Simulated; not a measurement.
# C₂H₈Al₂F₂: one molecule under many settings, part 2 of 2

Gaussian basis; the settings change from run to run. Earlier steps stand in the parts before.

## 7. BLYP/def2-TZVPD

Set apart from the defaults: a point charge of 0.50 e beside it, high accuracy.

The input, in.yaml:

```yaml
crystal:
  periodic: [false, false, false]
  atoms:
    - {symbol: C, position_ang: [-1.133645, 1.497112, 2.171076]}
    - {symbol: Al, position_ang: [0.217400, 1.093914, 0.845519]}
    - {symbol: F, position_ang: [-0.548024, 0.706486, -0.773182]}
    - {symbol: Al, position_ang: [-0.217438, -1.094045, -0.845479]}
    - {symbol: C, position_ang: [1.133714, -1.497132, -2.170985]}
    - {symbol: F, position_ang: [0.548070, -0.706644, 0.773308]}
    - {symbol: H, position_ang: [-1.536298, 2.505726, 2.035197]}
    - {symbol: H, position_ang: [-1.973399, 0.797895, 2.125299]}
    - {symbol: H, position_ang: [-0.722519, 1.453171, 3.184444]}
    - {symbol: H, position_ang: [1.571212, 1.859165, 0.583815]}
    - {symbol: H, position_ang: [-1.571869, -1.858486, -0.584679]}
    - {symbol: H, position_ang: [1.539697, -2.503874, -2.031887]}
    - {symbol: H, position_ang: [0.721847, -1.458098, -3.184151]}
    - {symbol: H, position_ang: [1.971252, -0.795190, -2.128285]}
basis:
  gaussian: {orbitals: def2-TZVPD, point_charges: [{charge: 0.50, position_ang: [4.505, 0.939, -0.591]}]}
hamiltonian: {xc: {name: BLYP}}
accuracy: high
output: {forces: true}
```

Started as:

```
dft run in.yaml --threads 4 --pin off --events-out ev --progress --plain --max-ram 11315MiB
```

Standard output, shortened:

```text
Functional definition: BLYP
  name "BLYP"
  cite "Becke, Phys. Rev. A 38, 3098 (1988) doi:10.1103/PhysRevA.38.3098"
  cite "Lee, Yang & Parr, Phys. Rev. B 37, 785 (1988) doi:10.1103/PhysRevB.37.785"
[...]
5249 factors; integrals over basis functions are off by at most 6.5e-9 eV
[...]
mean field -20840.16552366 eV, -765.8619570230 hartree, gradient 1.3e-8 eV, S^2 0.000000; 0 other end points of the search recorded, 0 dependent functions left out
[...]
reference -20840.16560065 eV, -765.8619598523 hartree; 32, 32 occupied and 280, 280 virtual orbitals, 5249 factors
Total energy: -20840.16560065 eV, -765.8619598523 hartree
Atom 0 at    -1.133645     1.497112     2.171076 Å, force     0.081847     0.066718     0.015338 eV/Å
Atom 1 at     0.217400     1.093914     0.845519 Å, force    -0.199221     0.315587     0.298972 eV/Å
[...]
Atom 4 at     1.133714    -1.497132    -2.170985 Å, force     0.056822    -0.035790    -0.000503 eV/Å
Atom 5 at     0.548070    -0.706644     0.773308 Å, force     0.402177    -0.266720     0.368397 eV/Å
Atom 6 at    -1.536298     2.505726     2.035197 Å, force    -0.076878     0.164617    -0.004083 eV/Å
Atom 7 at    -1.973399     0.797895     2.125299 Å, force    -0.119840    -0.108552    -0.014129 eV/Å
Atom 8 at    -0.722519     1.453171     3.184444 Å, force     0.044513     0.002293     0.182445 eV/Å
Atom 9 at     1.571212     1.859165     0.583815 Å, force     0.262170     0.006577    -0.075920 eV/Å
Atom 10 at    -1.571869    -1.858486    -0.584679 Å, force     0.027765    -0.011645    -0.017009 eV/Å
Atom 11 at     1.539697    -2.503874    -2.031887 Å, force     0.076174    -0.170449     0.007662 eV/Å
Atom 12 at     0.721847    -1.458098    -3.184151 Å, force    -0.039278     0.019106    -0.165204 eV/Å
Atom 13 at     1.971252    -0.795190    -2.128285 Å, force     0.197136     0.138224    -0.061306 eV/Å
Dipole moment:    -0.237444    -0.048420     0.043527 e Å
```

Run time: 17 s. Hardware: 4 threads of Intel Xeon 6975P-C, shared host; peak memory 3 GiB.

Largest force 0.773 eV/Å, dipole 1.18 D.

## 8. PBE0/STO-3G

Options: density fitting with cc-pVTZ-jkfit, D3(BJ) dispersion.

in.yaml, as its differences from that of step 7:

```diff
@@ -18,5 +18,3 @@
 basis:
-  gaussian: {orbitals: def2-TZVPD, point_charges: [{charge: 0.50, position_ang: [4.505, 0.939, -0.591]}]}
-hamiltonian: {xc: {name: BLYP}}
-accuracy: high
-output: {forces: true}
+  gaussian: {orbitals: STO-3G, fitting: {mean_field: cc-pVTZ-jkfit}}
+hamiltonian: {xc: {name: PBE0}, dispersion: d3bj}
```

Same command.

Standard output:

```text
Functional definition: PBE0
  name "PBE0"
  cite "Adamo & Barone, J. Chem. Phys. 110, 6158 (1999) doi:10.1063/1.478522"
  cite "Perdew, Burke & Ernzerhof, Phys. Rev. Lett. 77, 3865 (1996) doi:10.1103/PhysRevLett.77.3865"
  parent pbe
  parameter a = 0.25
  parameter kappa = 0.804
  parameter beta = 0.06672455060314922
  exchange = (1 - a)*pbe_x(kappa = kappa, mu = beta*pi^2/3) + a*exact_x
  correlation = pbe_c(beta = beta)
798 factors; integrals over basis functions are off by at most 8.6e-4 eV
mean field evaluation 1: about -20559.9135 eV, gradient 2.8e1 eV
mean field evaluation 2: about -20561.2523 eV, gradient 1.9e1 eV
mean field evaluation 4: about -20562.3712 eV, gradient 2.3e-1 eV
mean field evaluation 8: about -20562.3719 eV, gradient 6.8e-3 eV
mean field -20562.37192152 eV, -755.6532304396 hartree, gradient 1.9e-5 eV, S^2 0.000000; 0 other end points of the search recorded, 0 dependent functions left out
reference -20562.37194315 eV, -755.6532312343 hartree; 32, 32 occupied and 14, 14 virtual orbitals, 798 factors
Total energy: -20562.61358988 eV, -755.6621115881 hartree
```

Run time: 0.3 s. Hardware: 4 threads of Intel Xeon 6975P-C, shared host.

## 9. wPBEh/def2-TZVPP

Set apart from the defaults: atoms shaken by 0.03 Å.

The input, in.yaml:

```yaml
crystal:
  periodic: [false, false, false]
  atoms:
    - {symbol: C, position_ang: [-1.124327, 1.519764, 2.170123]}
    - {symbol: Al, position_ang: [0.199371, 1.113126, 0.849005]}
    - {symbol: F, position_ang: [-0.560745, 0.680852, -0.721101]}
    - {symbol: Al, position_ang: [-0.167286, -1.127252, -0.840397]}
    - {symbol: C, position_ang: [1.096857, -1.515599, -2.152364]}
    - {symbol: F, position_ang: [0.547282, -0.675781, 0.762996]}
    - {symbol: H, position_ang: [-1.528451, 2.500915, 2.035665]}
    - {symbol: H, position_ang: [-1.995368, 0.826693, 2.106237]}
    - {symbol: H, position_ang: [-0.731988, 1.475171, 3.191529]}
    - {symbol: H, position_ang: [1.542919, 1.867036, 0.607158]}
    - {symbol: H, position_ang: [-1.478931, -1.843529, -0.603585]}
    - {symbol: H, position_ang: [1.562774, -2.491732, -2.001650]}
    - {symbol: H, position_ang: [0.698173, -1.467332, -3.167435]}
    - {symbol: H, position_ang: [1.935553, -0.796397, -2.121200]}
basis:
  gaussian: {orbitals: def2-TZVPP}
hamiltonian: {xc: {name: wPBEh}}
output: {forces: true}
```

Same command.

Standard output, shortened:

```text
Functional definition: wPBEh
  name "wPBEh"
  cite "Heyd, Scuseria & Ernzerhof, J. Chem. Phys. 118, 8207 (2003) doi:10.1063/1.1564060"
  cite "Krukau, Vydrov, Izmaylov & Scuseria, J. Chem. Phys. 125, 224106 (2006) doi:10.1063/1.2404663"
  cite "Heyd & Scuseria, J. Chem. Phys. 120, 7274 (2004) doi:10.1063/1.1668634"
  cite "Ernzerhof & Perdew, J. Chem. Phys. 109, 3313 (1998) doi:10.1063/1.476928"
  cite "Perdew, Burke & Ernzerhof, Phys. Rev. Lett. 77, 3865 (1996) doi:10.1103/PhysRevLett.77.3865"
  parent pbe
[...]
1744 factors; their error is unknown
146 factors; integrals over basis functions are off by at most 4.0e-7 eV
[...]
mean field -20829.00160725 eV, -765.4516906620 hartree, gradient 1.6e-5 eV, S^2 0.000000; 0 other end points of the search recorded, 0 dependent functions left out
[...]
Atom 4 at     1.096857    -1.515599    -2.152364 Å, force     1.409718     0.241174    -0.690698 eV/Å
Atom 5 at     0.547282    -0.675781     0.762996 Å, force     0.372592    -0.394023     0.385192 eV/Å
Atom 6 at    -1.528451     2.500915     2.035665 Å, force    -0.251067     0.835231    -0.095010 eV/Å
Atom 7 at    -1.995368     0.826693     2.106237 Å, force     0.570918     0.320055     0.102492 eV/Å
Atom 8 at    -0.731988     1.475171     3.191529 Å, force    -0.040221    -0.040145    -0.065008 eV/Å
Atom 9 at     1.542919     1.867036     0.607158 Å, force     0.203290     0.132733    -0.064443 eV/Å
Atom 10 at    -1.478931    -1.843529    -0.603585 Å, force    -0.826466    -0.524984     0.180391 eV/Å
Atom 11 at     1.562774    -2.491732    -2.001650 Å, force    -0.110400    -0.135380    -0.119051 eV/Å
Atom 12 at     0.698173    -1.467332    -3.167435 Å, force    -0.047780    -0.148922    -0.013969 eV/Å
Atom 13 at     1.935553    -0.796397    -2.121200 Å, force    -0.255610    -0.153814    -0.024009 eV/Å
Dipole moment:     0.037686    -0.041110    -0.042767 e Å
```

It took 4.2 s on 4 threads of Intel Xeon 6975P-C, shared host; peak memory 1.2 GiB.

Largest force 1.588 eV/Å, dipole 0.34 D.

## 10. PBE/ANO-RCC-VTZP

Set apart from the defaults: D4 dispersion.

The input, in.yaml:

```yaml
crystal:
  periodic: [false, false, false]
  atoms:
    - {symbol: C, position_ang: [-1.133645, 1.497112, 2.171076]}
    - {symbol: Al, position_ang: [0.217400, 1.093914, 0.845519]}
    - {symbol: F, position_ang: [-0.548024, 0.706486, -0.773182]}
    - {symbol: Al, position_ang: [-0.217438, -1.094045, -0.845479]}
    - {symbol: C, position_ang: [1.133714, -1.497132, -2.170985]}
    - {symbol: F, position_ang: [0.548070, -0.706644, 0.773308]}
    - {symbol: H, position_ang: [-1.536298, 2.505726, 2.035197]}
    - {symbol: H, position_ang: [-1.973399, 0.797895, 2.125299]}
    - {symbol: H, position_ang: [-0.722519, 1.453171, 3.184444]}
    - {symbol: H, position_ang: [1.571212, 1.859165, 0.583815]}
    - {symbol: H, position_ang: [-1.571869, -1.858486, -0.584679]}
    - {symbol: H, position_ang: [1.539697, -2.503874, -2.031887]}
    - {symbol: H, position_ang: [0.721847, -1.458098, -3.184151]}
    - {symbol: H, position_ang: [1.971252, -0.795190, -2.128285]}
basis:
  gaussian: {orbitals: ANO-RCC-VTZP}
hamiltonian: {xc: {name: PBE}, dispersion: d4}
```

The command is unchanged.

Standard output:

```text
Functional definition: PBE
  name "PBE"
  cite "Perdew, Burke & Ernzerhof, Phys. Rev. Lett. 77, 3865 (1996) doi:10.1103/PhysRevLett.77.3865"
  parent pbe
  parameter kappa = 0.804
  parameter beta = 0.06672455060314922
  exchange = pbe_x(kappa = kappa, mu = beta*pi^2/3)
  correlation = pbe_c(beta = beta)
2054 factors; their error is unknown
mean field evaluation 1: about -20835.0500 eV, gradient 1.0e2 eV
mean field evaluation 2: about -20803.4618 eV, gradient 1.4e2 eV
mean field evaluation 4: about -20855.7030 eV, gradient 9.3e0 eV
mean field evaluation 8: about -20855.8651 eV, gradient 3.7e-1 eV
mean field evaluation 16: about -20855.8256 eV, gradient 2.2e-4 eV
mean field -20855.82563860 eV, -766.4374556322 hartree, gradient 3.6e-5 eV, S^2 0.000000; 0 other end points of the search recorded, 0 dependent functions left out
reference -20855.82572932 eV, -766.4374589662 hartree; 32, 32 occupied and 268, 268 virtual orbitals, 2054 factors
Total energy: -20856.10004408 eV, -766.4475398474 hartree
Relativity: scalar
```

Wall time 3.6 s (4 threads of Intel Xeon 6975P-C, shared host); peak memory 0.7 GiB.

## 11. All runs side by side

| level | charge | multiplicity | geometry | functions | energy (eV) | time |
| --- | --- | --- | --- | --- | --- | --- |
| PBEsol/cc-pVTZ-DK | 1 | 2 | shaken | 300 | -20788.706 | 19 s |
| BHLYP/6-31G | 0 | 1 | relaxed, point charge | 78 | -20832.358 | 2.9 s |
| wB97/6-31G* | 0 | 1 | relaxed | 114 | -20835.658 | 2.4 s |
| wB97X-V/cc-pVTZ | 1 | 2 | relaxed, point charge | 300 | -20822.135 | 31 s |
| BLYP/x2c-TZVPPall | 0 | 1 | relaxed | 320 | -20870.389 | 2.1 s |
| BLYP/def2-TZVPD | 0 | 1 | relaxed, point charge | 312 | -20840.166 | 17 s |
| PBE0/STO-3G | 0 | 1 | relaxed | 46 | -20562.614 | 0.3 s |
| wPBEh/def2-TZVPP | 0 | 1 | shaken | 320 | -20829.002 | 4.2 s |
| PBE/ANO-RCC-VTZP | 0 | 1 | relaxed | 300 | -20856.100 | 3.6 s |

## 12. Summary of results

This closing draws on all 2 parts.

| quantity | value |
| --- | --- |
| runs | 9 |
| quickest | PBE0/STO-3G, 0.3 s |
| slowest | wB97X-V/cc-pVTZ, 31 s |
| spread of total energies, same state and geometry | 307.8 eV |

Run time spans a factor of 103, from PBE0/STO-3G to wB97X-V/cc-pVTZ. The jobs differ in tasks and options as well as level. Total energies at one charge and spin differ by 308 eV between levels, so only differences within one level mean anything. Some of these runs are scalar-relativistic and others not, which shifts the totals of all-electron atoms past neon by eV; core potentials, where a basis has them, take the core out of the total altogether. At the PBE0-D4/def2-TZVP geometry and in the same state, runs without warnings or point charges leave forces up to 0.36 eV/Å (wB97/6-31G*), against 1.6 eV/Å where the atoms were moved.
